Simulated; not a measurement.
**C: a listed cell, distorted in several ways**

Aim: see how energy, forces, stress and gap of C answer to random distortions, further strains and shifts, swapped elements, distortions that keep the symmetry, other functionals. Nothing is relaxed unless a step says so.

Program: an electronic-structure code. Level of theory: DFT PBE, scalar-relativistic, plane waves, PAW. These are calculated values, not measurements.

**1. The system as given**

The structure is hexagonal, space group P6/mmm (No. 191). Conventional cell: a = 2.456 Å, b = 2.456 Å, c = 8.524 Å, α = 90.00°, β = 90.00°, γ = 120.00°. Around C (site symmetry -6m2) lie 3 C at 1.42 Å.

As a file:

```cif
data_structure
_symmetry_space_group_name_H-M 'P6/mmm'
_symmetry_Int_Tables_number 191
_cell_length_a 2.4562
_cell_length_b 2.4562
_cell_length_c 8.5238
_cell_angle_alpha 90.000
_cell_angle_beta 90.000
_cell_angle_gamma 120.000
_cell_volume 44.53
loop_
_atom_site_label
_atom_site_type_symbol
_atom_site_symmetry_multiplicity
_atom_site_Wyckoff_symbol
_atom_site_fract_x
_atom_site_fract_y
_atom_site_fract_z
_atom_site_occupancy
C1 C 2 c 0.33333 0.66667 0.00000 1
```

The structure comes from the Materials Project (structure only).

**2. Substitution of an element, cell strained: C → Si, first probe**

What differs from the listed cell: Si takes all sites of C, and lengths are scaled by 1.276 as a first guess of the size; strain xx, yy, zz, yz, xz, xy = -5.4, -5.4, +0.6, +0.0, +0.0, +0.0 %.

The input, input.yaml:

```yaml
crystal:
  lattice:
    - [2.967071654, 0.0, 0.0]
    - [-1.483535827, 2.5695594273, 0.0]
    - [0.0, 0.0, 10.9495611547]
  atoms:
    - { symbol: Si, position: [0.33333333, 0.66666667, 0.0] }
    - { symbol: Si, position: [0.66666667, 0.33333333, 0.0] }
basis:
  ecutwfc: 420
kpoints:
  mp_grid: { grid: [9, 9, 2] }
hamiltonian:
  xc: pbe
scf:
  occupations: { method: gaussian, width: 0.1 }
output:
  forces: true
  stress: true
  eigenvalues: true
```

Output:

```text
[... 29 lines left out ...]
SCF 1 converged in 6 iterations: F = -1257.805701 eV  dr2 = 1.35e-9
SCF converged after 6 iterations
Free energy (F): -1257.805701 eV
Harris-Foulkes:  -1257.805701 eV  (|F-HF|=1.84e-9)
Internal energy: -1257.801466 eV  (E = F + TS)
E sigma→0 (E₀):  -1257.803584 eV
Entropy (-TS):   -0.004235 eV (-2.118 meV/atom)
Fermi energy:    0.629167 eV
--- Per-component energies (eV) ---
  E_band       = -44.664340
  E_kinetic    = 109.274260
  E_local      = -960.669770  (includes V_loc(G=0)·N_el)
  E_nonlocal   = 76.057291
  E_hartree    = 423.196956
  E_xc         = -122.345717
  E_vxc        = -108.116626  (∫ρ·V_xc dr)
  E_paw        = -1029.397965  (= ΣΔE_a)
  E_vpaw       = -7.604189  (= ΣTr[D̂ρ^β])
  E_aug_tail   = 0.000015  (compensation charges beyond the density's cutoff)
  E_ewald      = 246.083464
  E_smearing   = -0.004235  (= −TS)
  E_closure    = -0.000000  (closes the sum)
  Σ components = -1257.805701   (vs F -1257.805701, Δ=0.00e0)
--- Forces (eV/Å), atoms counted from 1 ---
  atom   1  Si     0.00000000     0.00000000     0.00000000
  atom   2  Si     0.00000000    -0.00000000     0.00000000
  max |Σ_I F_I| component: 1.85e-17 eV/Å
--- Stress (GPa, compression-positive) ---
      106.901158       0.000000       0.000000
        0.000000     106.901158       0.000000
        0.000000       0.000000      -0.000142
  P = ⅓ Tr σ = 71.2674 GPa (712.674 kbar)
--- Band table (eV; the first three rows and the last of 24) ---
  k-point 0: bands = ["-14.5518", "-5.3072", "0.9994", "0.9994", "2.3894", "4.5558", "4.5558", "4.8483"]
  k-point 1: bands = ["-14.5518", "-5.3072", "0.9994", "0.9994", "2.4656", "4.0800", "4.5557", "4.5557"]
  k-point 2: bands = ["-14.2889", "-5.0614", "-0.3048", "0.3759", "2.6391", "4.4319", "5.1226", "5.4712"]
  k-point 23: bands = ["-8.1499", "-8.1499", "-6.8768", "0.5699", "0.5699", "3.7123", "8.0319", "9.1159"]
```

It took 1.5 s on 1 thread of an Arm CPU, shared host; peak memory 0.29 GiB.

**3. Substitution of an element, cell strained: C → Si**

Edit input.yaml of step 2 so:

```diff
@@ -11,3 +11,3 @@
 kpoints:
-  mp_grid: { grid: [9, 9, 2] }
+  mp_grid: { grid: [18, 18, 4] }
 hamiltonian:
```

Output, cut to the lines that bear on the results:

```text
Warning: RAYON_NUM_THREADS=1 ignored (pool sized by the plan → 1); use --threads N
[...]
Pseudopotentials: kind: paw
Pseudopotential: Si, paw, valence charge 4, recommended cutoff 420 eV (normal), Si.paw
Functional definition: PBE
[...]
Crystal: 2 atoms, lattice volume = 83.480 Å³
Basis set: ecut = 420 eV, 1585 PW (Γ), exchange–correlation on 40×40×150 points (8 copies of the dense FFT grid, shifted against one another)
Bands: 8, of which v1, the nominal top of the filled ones, is band 4 counted from 1 (3 counted from 0)
Symmetry: 24 space group operations
Space group: P6/mmm (ITA 191), of the structure as read, at distance tolerance 4.4e-5 Å
k-points: 111 of 1296
[...]
SCF iter   1: F=—  HF=-1257.804509 eV  |F-HF|=—  |Δ(HF+E_count)|=         —  Δρ=4.16e-3  dr2=1.58e-2  ethr=1.77e-3  ⟨swp⟩=8.8  Hψ=10252  notcnv=0
[...]
SCF iter   6: F=-1257.809428 eV  HF=-1257.809428 eV  |F-HF|=2.54e-10  |Δ(HF+E_count)|=   4.21e-8  Δρ=4.22e-7  dr2=1.73e-10  ethr=1.33e-10  ⟨swp⟩=5.4  Hψ=5910  notcnv=0
[...]
SCF converged after 6 iterations
Free energy (F): -1257.809428 eV
[...]
E sigma→0 (E₀):  -1257.807881 eV
Entropy (-TS):   -0.003094 eV (-1.547 meV/atom)
Fermi energy:    0.691371 eV
[...]
--- Forces (eV/Å), atoms counted from 1 ---
  atom   1  Si     0.00000000     0.00000000     0.00000000
  atom   2  Si     0.00000000    -0.00000000     0.00000000
[...]
--- Stress (GPa, compression-positive) ---
      106.738586       0.000000       0.000000
        0.000000     106.738586       0.000000
        0.000000       0.000000      -0.000234
  P = ⅓ Tr σ = 71.1590 GPa (711.590 kbar)
--- Band table (eV; the first three rows and the last of 111) ---
  k-point 0: bands = ["-14.5625", "-5.3147", "0.9861", "0.9861", "2.3875", "4.5460", "4.5460", "4.8488"]
[...]
```

Wall time 5.8 s (1 thread of an Arm CPU, shared host); peak memory 0.35 GiB.

**4. Functional and cell changed: r2SCAN**

What differs from the listed cell: strain xx, yy, zz, yz, xz, xy = +1.4, +1.4, +10.4, +0.0, +0.0, +0.0 %.

The input, input.yaml:

```yaml
crystal:
  lattice:
    - [2.4900407487, 0.0, 0.0]
    - [-1.2450203744, 2.1564385449, 0.0]
    - [0.0, 0.0, 9.4084889107]
  atoms:
    - { symbol: C, position: [0.33333333, 0.66666667, 0.0] }
    - { symbol: C, position: [0.66666667, 0.33333333, 0.0] }
basis:
  ecutwfc: 500
kpoints:
  mp_grid: { grid: [21, 21, 6] }
hamiltonian:
  xc: r2scan
scf:
  occupations: { method: gaussian, width: 0.1 }
output:
  forces: true
  stress: true
  eigenvalues: true
  populations: true
```

Output, cut to the lines that bear on the results:

```text
Warning: RAYON_NUM_THREADS=1 ignored (pool sized by the plan → 1); use --threads N
[...]
[... 1 set-up line as earlier in the session ...]
Pseudopotential: C, paw, valence charge 4, recommended cutoff 500 eV (meta_gga), C.paw
Functional definition: r2SCAN
[...]
Crystal: 2 atoms, lattice volume = 50.520 Å³
Basis set: ecut = 500 eV, 1289 PW (Γ), exchange–correlation on 80×80×288 points (64 copies of the dense FFT grid, shifted against one another)
Bands: 8, of which v1, the nominal top of the filled ones, is band 4 counted from 1 (3 counted from 0)
[... 1 set-up line as earlier in the session ...]
Space group: P6/mmm (ITA 191), of the structure as read, at distance tolerance 3.7e-5 Å
k-points: 192 of 2646
[...]
SCF iter   1: F=—  HF=-503.236195 eV  |F-HF|=—  |Δ(HF+E_count)|=         —  Δρ=5.28e-3  dr2=4.29e-3  dr2_τ=3.71e-1  ethr=1.77e-3  ⟨swp⟩=6.0  Hψ=11605  notcnv=0
[...]
SCF iter   7: F=-503.275307 eV  HF=-503.275307 eV  |F-HF|=1.24e-9  |Δ(HF+E_count)|=   1.39e-7  Δρ=1.09e-5  dr2=2.42e-8  dr2_τ=9.97e-10  ethr=1.25e-9  ⟨swp⟩=5.5  Hψ=9430  notcnv=0
[...]
SCF converged after 7 iterations
Free energy (F): -503.275307 eV
[...]
E sigma→0 (E₀):  -503.275051 eV
Entropy (-TS):   -0.000512 eV (-0.256 meV/atom)
Fermi energy:    -0.401481 eV
[...]
--- Forces (eV/Å), atoms counted from 1 ---
  atom   1  C      0.00000000     0.00000000     0.00000000
  atom   2  C     -0.00000000    -0.00000000    -0.00000000
[...]
--- Stress (GPa, compression-positive) ---
       -5.975716      -0.000000       0.000000
       -0.000000      -5.975716       0.000000
        0.000000       0.000000       0.000060
  P = ⅓ Tr σ = -3.9838 GPa (-39.838 kbar)
--- Band table (eV; the first three rows and the last of 192) ---
  k-point 0: bands = ["-20.9320", "-8.2653", "-3.6741", "-3.6741", "3.1623", "5.0988", "6.2746", "8.0712"]
[...]
--- Löwdin populations: 2 sites ---
  site symbol       q [e]
     0      C      3.9574
     1      C      3.9574
  spilling = 0.010656 (of n_electrons = 8.000000)
```

Wall time 14 s (1 thread of an Arm CPU, shared host); peak memory 0.48 GiB.

By site:

```tsv
atom	Löwdin electrons
C1	3.96
C2	3.96
```

**5. Random moves and strain, cell strained**

The change: strain xx, yy, zz, yz, xz, xy = +2.4, +2.0, +1.9, -3.0, -1.8, +2.3 %; atoms moved by 0.06 Å root mean square, at most 0.06 Å.

The input, input.yaml:

```yaml
crystal:
  lattice:
    - [2.5157322886, 0.0567620924, -0.0447759821]
    - [-1.2087087303, 2.1405223384, -0.0414251817]
    - [-0.1553889353, -0.2557141008, 8.6821756264]
  atoms:
    - { symbol: C, position: [0.3136891984, 0.6563991974, -0.0050493891] }
    - { symbol: C, position: [0.6863108016, 0.3436008026, 0.0050493891] }
basis:
  ecutwfc: 420
kpoints:
  mp_grid: { grid: [16, 16, 4] }
hamiltonian:
  xc: pbe
scf:
  occupations: { method: gaussian, width: 0.1 }
output:
  forces: true
  stress: true
  eigenvalues: true
  populations: true
```

Output, cut to the lines that bear on the results:

```text
Warning: RAYON_NUM_THREADS=1 ignored (pool sized by the plan → 1); use --threads N
[...]
[... 1 set-up line as earlier in the session ...]
Pseudopotential: C, paw, valence charge 4, recommended cutoff 420 eV (normal), C.paw
[... 1 set-up line as earlier in the session ...]
[...]
Crystal: 2 atoms, lattice volume = 47.294 Å³
Basis set: ecut = 420 eV, 909 PW (Γ), exchange–correlation on 36×36×120 points (8 copies of the dense FFT grid, shifted against one another)
Bands: 8, of which v1, the nominal top of the filled ones, is band 4 counted from 1 (3 counted from 0)
Symmetry: 2 space group operations
Space group: P-1 (ITA 2), of the structure as read, at distance tolerance 3.6e-5 Å
k-points: 516 of 1024
[...]
SCF iter   1: F=—  HF=-501.597490 eV  |F-HF|=—  |Δ(HF+E_count)|=         —  Δρ=2.79e-3  dr2=3.02e-3  ethr=1.77e-3  ⟨swp⟩=5.9  Hψ=31507  notcnv=0
[...]
SCF iter   6: F=-501.596975 eV  HF=-501.596975 eV  |F-HF|=2.75e-11  |Δ(HF+E_count)|=  6.26e-10  Δρ=3.29e-7  dr2=1.84e-11  ethr=2.00e-11  ⟨swp⟩=3.2  Hψ=20327  notcnv=0
[...]
SCF converged after 6 iterations
Free energy (F): -501.596975 eV
[...]
E sigma→0 (E₀):  -501.596975 eV
Fermi energy:    -0.184717 eV
[...]
--- Forces (eV/Å), atoms counted from 1 ---
  atom   1  C      3.11386105     1.91033115     1.33281145
  atom   2  C     -3.11386105    -1.91033115    -1.33281145
[...]
--- Stress (GPa, compression-positive) ---
       -7.368224      -5.841114      -0.627894
       -5.841114      -7.008013      -0.263150
       -0.627893      -0.263148      -0.377717
  P = ⅓ Tr σ = -4.9180 GPa (-49.180 kbar)
--- Band table (eV; the first three rows and the last of 516) ---
  k-point 0: bands = ["-19.2126", "-7.3879", "-4.3390", "-1.8206", "2.9911", "5.2528", "6.7403", "6.7734"]
[...]
--- Löwdin populations: 2 sites ---
  site symbol       q [e]
     0      C      3.9588
     1      C      3.9588
  spilling = 0.010309 (of n_electrons = 8.000000)
```

Run time: 15 s. Hardware: 1 thread of an Arm CPU, shared host; peak memory 0.45 GiB.

By site:

```tsv
atom	Löwdin electrons
C1	3.96
C2	3.96
```

Sizes of the forces (eV/Å): C1 3.89, C2 3.89.

(Continued in part 2 of 2.)
